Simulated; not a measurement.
**CH5AlGaNO: single points with varied inputs**

Aim: run CH5AlGaNO under a spread of inputs, and see what each costs and gives.

Program: an electronic-structure code, Gaussian basis. Level of theory: the settings change from run to run. These are calculated values, not measurements.

### Step 1. The geometry

An earlier PBE0-D4 in a triple-zeta def2 set relaxation fixed the geometry.

10 atoms, charge 0, spin multiplicity 1.

Atoms are counted from 1 here; the program's logs count them from 0.

Bond lengths: N1–Ga2 1.808 Å, N1–H6 1.006 Å, N1–H7 1.006 Å, Ga2–C3 2.003 Å, Ga2–H8 1.557 Å, C3–O4 1.262 Å, C3–Al5 1.956 Å, O4–Al5 1.928 Å, Al5–H9 1.581 Å, Al5–H10 1.581 Å. Angles: Ga2–N1–H6 123.5°, Ga2–N1–H7 124.4°, H6–N1–H7 112.0°, N1–Ga2–C3 115.2°, N1–Ga2–H8 120.0°, C3–Ga2–H8 124.2°, Ga2–C3–O4 124.5°, Ga2–C3–Al5 165.7°, O4–C3–Al5 69.8°, C3–O4–Al5 72.3°, C3–Al5–O4 37.9°, C3–Al5–H9 116.8°, C3–Al5–H10 117.2°, O4–Al5–H9 112.1°, O4–Al5–H10 112.3°, H9–Al5–H10 125.9°.

### Step 2. wB97X/ANO-RCC-VTZP

This run has finite nuclei, high accuracy, the search for lower states set to light.

The input, in.yaml:

```yaml
crystal:
  periodic: [false, false, false]
  atoms:
    - {symbol: N, position_ang: [-0.383196, 1.172925, 2.144462]}
    - {symbol: Ga, position_ang: [-0.552028, -0.425999, 1.317038]}
    - {symbol: C, position_ang: [-0.049003, -0.440968, -0.621855]}
    - {symbol: O, position_ang: [-0.864745, -0.289459, -1.573120]}
    - {symbol: Al, position_ang: [0.888972, -0.528592, -2.336376]}
    - {symbol: H, position_ang: [-0.543303, 1.309009, 3.127961]}
    - {symbol: H, position_ang: [-0.175805, 2.036842, 1.673644]}
    - {symbol: H, position_ang: [-0.877646, -1.702800, 2.146935]}
    - {symbol: H, position_ang: [1.485953, 0.826243, -2.891036]}
    - {symbol: H, position_ang: [1.070811, -1.957202, -2.987652]}
basis:
  gaussian: {orbitals: ANO-RCC-VTZP, nuclear_model: gaussian}
hamiltonian: {xc: {name: wB97X}}
accuracy: high
scf: {lower_state_search: light}
```

Launch:

```bash
$ dft run in.yaml --threads 4 --pin off --events-out ev --progress --plain --max-ram 10444MiB
```

The program printed:

```text
Functional definition: wB97X
  name "wB97X"
  cite "Chai & Head-Gordon, J. Chem. Phys. 128, 084106 (2008) doi:10.1063/1.2834918"
  cite "Becke, J. Chem. Phys. 107, 8554 (1997) doi:10.1063/1.475007"
  parameter omega = 0.3/bohr
  parameter cx = 0.157706
  parameter cx1 = 0.726479
  parameter cx2 = 1.04760
  parameter cx3 = -5.70635
  parameter cx4 = 13.2794
  parameter css1 = -4.33879
  parameter css2 = 18.2308
  parameter css3 = -31.7430
  parameter css4 = 17.2901
  parameter cos1 = 2.37031
  parameter cos2 = -11.3995
  parameter cos3 = 6.58405
  parameter cos4 = -3.78132
  # The coefficients of nought are those of the uniform gas.
  exchange = spin_sum(e_x_unif_sr(omega)*poly(b97_u_x, 1 - cx, cx1, cx2, cx3, cx4)) + cx*exact_x_sr(omega)
      + exact_x_lr(omega)
  correlation = spin_sum(e_c_pw_same_spin*poly(b97_u_same, 1, css1, css2, css3, css4))
      + integral(e_c_pw_opposite_spin*poly(b97_u_opposite, 1, cos1, cos2, cos3, cos4))
4523 factors; integrals over basis functions are off by at most 4.4e-9 eV
712 factors; integrals over basis functions are off by at most 1.7e-9 eV
mean field evaluation 1: about -64156.6112 eV, gradient 6.8e1 eV
mean field evaluation 2: about -64152.7636 eV, gradient 8.5e1 eV
mean field evaluation 4: about -64164.7938 eV, gradient 4.5e0 eV
mean field evaluation 8: about -64164.9256 eV, gradient 2.6e-1 eV
mean field evaluation 16: about -64164.9263 eV, gradient 1.9e-3 eV
mean field evaluation 32: about -64164.9263 eV, gradient 3.2e-8 eV
mean field -64164.92633066 eV, -2358.0175501027 hartree, gradient 3.2e-8 eV, S^2 0.000000; 0 other end points of the search recorded, 0 dependent functions left out
reference -64164.92632374 eV, -2358.0175498483 hartree; 35, 35 occupied and 202, 202 virtual orbitals, 4523 factors
Total energy: -64164.92632374 eV, -2358.0175498483 hartree
Relativity: scalar
```

It took 1.7 min on 4 threads of Arm Neoverse V2, shared host; peak memory 2.7 GiB.

### Step 3. HSE06/def2-SVP

Options: finite nuclei.

in.yaml, as its differences from that of step 2:

```diff
@@ -14,5 +14,4 @@
 basis:
-  gaussian: {orbitals: ANO-RCC-VTZP, nuclear_model: gaussian}
-hamiltonian: {xc: {name: wB97X}}
-accuracy: high
-scf: {lower_state_search: light}
+  gaussian: {orbitals: def2-SVP, nuclear_model: gaussian}
+hamiltonian: {xc: {name: HSE06}}
+output: {forces: true}
```

Same command.

The program printed, shortened:

```text
Functional definition: HSE06
  name "HSE06"
  cite "Heyd, Scuseria & Ernzerhof, J. Chem. Phys. 118, 8207 (2003) doi:10.1063/1.1564060"
  cite "Krukau, Vydrov, Izmaylov & Scuseria, J. Chem. Phys. 125, 224106 (2006) doi:10.1063/1.2404663"
  cite "Heyd & Scuseria, J. Chem. Phys. 120, 7274 (2004) doi:10.1063/1.1668634"
  cite "Ernzerhof & Perdew, J. Chem. Phys. 109, 3313 (1998) doi:10.1063/1.476928"
  cite "Perdew, Burke & Ernzerhof, Phys. Rev. Lett. 77, 3865 (1996) doi:10.1103/PhysRevLett.77.3865"
  parent pbe
[...]
  # The whole range is PBE's own exchange, as in plane waves. The composition of these papers is wPBEh.
[...]
1154 factors; integrals over basis functions are off by at most 1.2e-3 eV
106 factors; integrals over basis functions are off by at most 4.5e-7 eV
[...]
Atom 0 at    -0.383196     1.172925     2.144462 Å, force    -0.033189    -0.400578    -0.194583 eV/Å
Atom 1 at    -0.552028    -0.425999     1.317038 Å, force     0.021712     0.064712     0.001352 eV/Å
Atom 2 at    -0.049003    -0.440968    -0.621855 Å, force    -0.079577    -0.001182     0.103977 eV/Å
Atom 3 at    -0.864745    -0.289459    -1.573120 Å, force    -0.203969     0.028267     0.100685 eV/Å
Atom 4 at     0.888972    -0.528592    -2.336376 Å, force     0.265194    -0.040149    -0.171224 eV/Å
Atom 5 at    -0.543303     1.309009     3.127961 Å, force    -0.051982     0.066328     0.336271 eV/Å
Atom 6 at    -0.175805     2.036842     1.673644 Å, force     0.074458     0.308689    -0.145380 eV/Å
Atom 7 at    -0.877646    -1.702800     2.146935 Å, force    -0.009757    -0.029079     0.015458 eV/Å
Atom 8 at     1.485953     0.826243    -2.891036 Å, force     0.016261     0.052154    -0.022103 eV/Å
Atom 9 at     1.070811    -1.957202    -2.987652 Å, force     0.000849    -0.049162    -0.024454 eV/Å
Dipole moment:    -0.090527     0.231955     0.607419 e Å
```

Wall time 1.7 s (4 threads of Arm Neoverse V2, shared host); peak memory 0.28 GiB.

Largest force 0.447 eV/Å, dipole 3.15 D.

### Step 4. PBE0-DH/6-31G

Options: unrestricted orbitals, a grid of angular degree 23.

in.yaml, as its differences from that of step 3:

```diff
@@ -14,4 +14,5 @@
 basis:
-  gaussian: {orbitals: def2-SVP, nuclear_model: gaussian}
-hamiltonian: {xc: {name: HSE06}}
+  gaussian: {orbitals: 6-31G, final_grid: {core_spheres: 8, valence_spheres: 7, degree: 23}}
+magnetization: {spin_polarized: true, initial_magnetization: 0}
+hamiltonian: {xc: {name: PBE0-DH}}
 output: {forces: true}
```

Launched as before.

The program printed, shortened:

```text
Functional definition: PBE0-DH
  name "PBE0-DH"
  cite "Brémond & Adamo, J. Chem. Phys. 135, 024106 (2011) doi:10.1063/1.3604569"
  cite "Perdew, Burke & Ernzerhof, Phys. Rev. Lett. 77, 3865 (1996) doi:10.1103/PhysRevLett.77.3865"
[...]
885 factors; integrals over basis functions are off by at most 5.6e-4 eV
[...]
mean field -63595.04877258 eV, -2337.0749361200 hartree, gradient 7.6e-6 eV, S^2 0.000000; 2 other end points of the search recorded, 0 dependent functions left out
17 core orbitals not correlated: weight in the atoms' cores, before any rotation towards them, 1.000 or more for the frozen orbitals, at most 0.000 for the correlated occupied ones
reference -63595.04880346 eV, -2337.0749372548 hartree; 18, 18 occupied and 44, 44 virtual orbitals, 885 factors
second order -19.86383661 eV of doubles, -0.00000000 eV of singles
[...]
Total energy: -63597.53178304 eV, -2337.1661850713 hartree
Atom 0 at    -0.383196     1.172925     2.144462 Å, force    -0.088297    -0.225705    -0.169935 eV/Å
Atom 1 at    -0.552028    -0.425999     1.317038 Å, force     0.200720     0.287010     0.049799 eV/Å
Atom 2 at    -0.049003    -0.440968    -0.621855 Å, force     0.903343    -0.194819     2.469926 eV/Å
Atom 3 at    -0.864745    -0.289459    -1.573120 Å, force    -2.242378     0.370427    -1.344520 eV/Å
Atom 4 at     0.888972    -0.528592    -2.336376 Å, force     1.130031    -0.148727    -0.781438 eV/Å
Atom 5 at    -0.543303     1.309009     3.127961 Å, force     0.002940    -0.086718     0.026011 eV/Å
Atom 6 at    -0.175805     2.036842     1.673644 Å, force     0.035008    -0.023011    -0.073461 eV/Å
Atom 7 at    -0.877646    -1.702800     2.146935 Å, force    -0.006482     0.023993    -0.049020 eV/Å
Atom 8 at     1.485953     0.826243    -2.891036 Å, force     0.061938     0.199801    -0.058004 eV/Å
Atom 9 at     1.070811    -1.957202    -2.987652 Å, force     0.003177    -0.202252    -0.069359 eV/Å
Dipole moment:     0.010367     0.195153     0.612840 e Å
```

It took 3.1 s on 4 threads of Arm Neoverse V2, shared host; peak memory 0.26 GiB.

Largest force 2.641 eV/Å, dipole 3.09 D, ⟨S²⟩ 0.000.

### Step 5. BHLYP/def2-mTZVP

Set apart from the defaults: charge -1, multiplicity 2, D3(BJ) dispersion.

in.yaml, as its differences from that of step 4:

```diff
@@ -14,5 +14,5 @@
 basis:
-  gaussian: {orbitals: 6-31G, final_grid: {core_spheres: 8, valence_spheres: 7, degree: 23}}
-magnetization: {spin_polarized: true, initial_magnetization: 0}
-hamiltonian: {xc: {name: PBE0-DH}}
-output: {forces: true}
+  gaussian: {orbitals: def2-mTZVP}
+total_charge: -1
+magnetization: {spin_polarized: true, initial_magnetization: 1}
+hamiltonian: {xc: {name: BHLYP}, dispersion: d3bj}
```

The command is unchanged.

The program printed:

```text
Functional definition: BHLYP
  name "BHLYP"
  cite "Becke, J. Chem. Phys. 98, 1372 (1993) doi:10.1063/1.464304"
  cite "Becke, Phys. Rev. A 38, 3098 (1988) doi:10.1103/PhysRevA.38.3098"
  cite "Lee, Yang & Parr, Phys. Rev. B 37, 785 (1988) doi:10.1103/PhysRevB.37.785"
  parameter a = 0.5
  exchange = (1 - a)*b88_x + a*exact_x
  correlation = lyp_c
1244 factors; integrals over basis functions are off by at most 1.1e-3 eV
mean field evaluation 1: about -63623.5405 eV, gradient 3.3e1 eV
mean field evaluation 2: about -63621.2084 eV, gradient 4.2e1 eV
mean field evaluation 4: about -63627.8212 eV, gradient 2.4e0 eV
mean field evaluation 8: about -63627.8884 eV, gradient 1.5e-1 eV
mean field evaluation 16: about -63627.8894 eV, gradient 3.5e-3 eV
mean field evaluation 32: about -63627.7082 eV, gradient 1.4e0 eV
mean field -63627.88944302 eV, -2338.2818084986 hartree, gradient 6.0e-5 eV, S^2 0.759910; 2 other end points of the search recorded, 0 dependent functions left out
reference -63627.88966885 eV, -2338.2818167977 hartree; 36, 35 occupied and 99, 100 virtual orbitals, 1244 factors
Total energy: -63628.17838862 eV, -2338.2924270533 hartree
```

Wall time 3.8 s (4 threads of Arm Neoverse V2, shared host); peak memory 0.45 GiB.

⟨S²⟩ 0.760.

### Step 6. CAM-B3LYP/ANO-RCC-VTZP

Set apart from the defaults: charge -1, multiplicity 2, D4 dispersion.

in.yaml, as its differences from that of step 5:

```diff
@@ -14,5 +14,5 @@
 basis:
-  gaussian: {orbitals: def2-mTZVP}
+  gaussian: {orbitals: ANO-RCC-VTZP}
 total_charge: -1
 magnetization: {spin_polarized: true, initial_magnetization: 1}
-hamiltonian: {xc: {name: BHLYP}, dispersion: d3bj}
+hamiltonian: {xc: {name: CAM-B3LYP}, dispersion: d4}
```

Same command.

The program printed, shortened:

```text
Functional definition: CAM-B3LYP
  name "CAM-B3LYP"
  cite "Yanai, Tew & Handy, Chem. Phys. Lett. 393, 51 (2004) doi:10.1016/j.cplett.2004.06.011"
  cite "Iikura, Tsuneda, Yanai & Hirao, J. Chem. Phys. 115, 3540 (2001) doi:10.1063/1.1383587"
  cite "Becke, Phys. Rev. A 38, 3098 (1988) doi:10.1103/PhysRevA.38.3098"
  cite "Lee, Yang & Parr, Phys. Rev. B 37, 785 (1988) doi:10.1103/PhysRevB.37.785"
  cite "Vosko, Wilk & Nusair, Can. J. Phys. 58, 1200 (1980) doi:10.1139/p80-159"
[...]
  # Exact exchange under (alpha + beta erf(omega r))/r, Becke's under what is left of 1/r.
[...]
1832 factors; their error is unknown
480 factors; integrals over basis functions are off by at most 2.0e-5 eV
[...]
mean field -64166.97533554 eV, -2358.0928496429 hartree, gradient 4.8e-5 eV, S^2 0.755900; 4 other end points of the search recorded, 0 dependent functions left out
reference -64166.97549929 eV, -2358.0928556607 hartree; 36, 35 occupied and 201, 202 virtual orbitals, 1832 factors
Total energy: -64167.19257839 eV, -2358.1008331707 hartree
Relativity: scalar
```

It took 21 s on 4 threads of Arm Neoverse V2, shared host; peak memory 1.5 GiB.

⟨S²⟩ 0.756.

(Continued in part 2 of 2.)
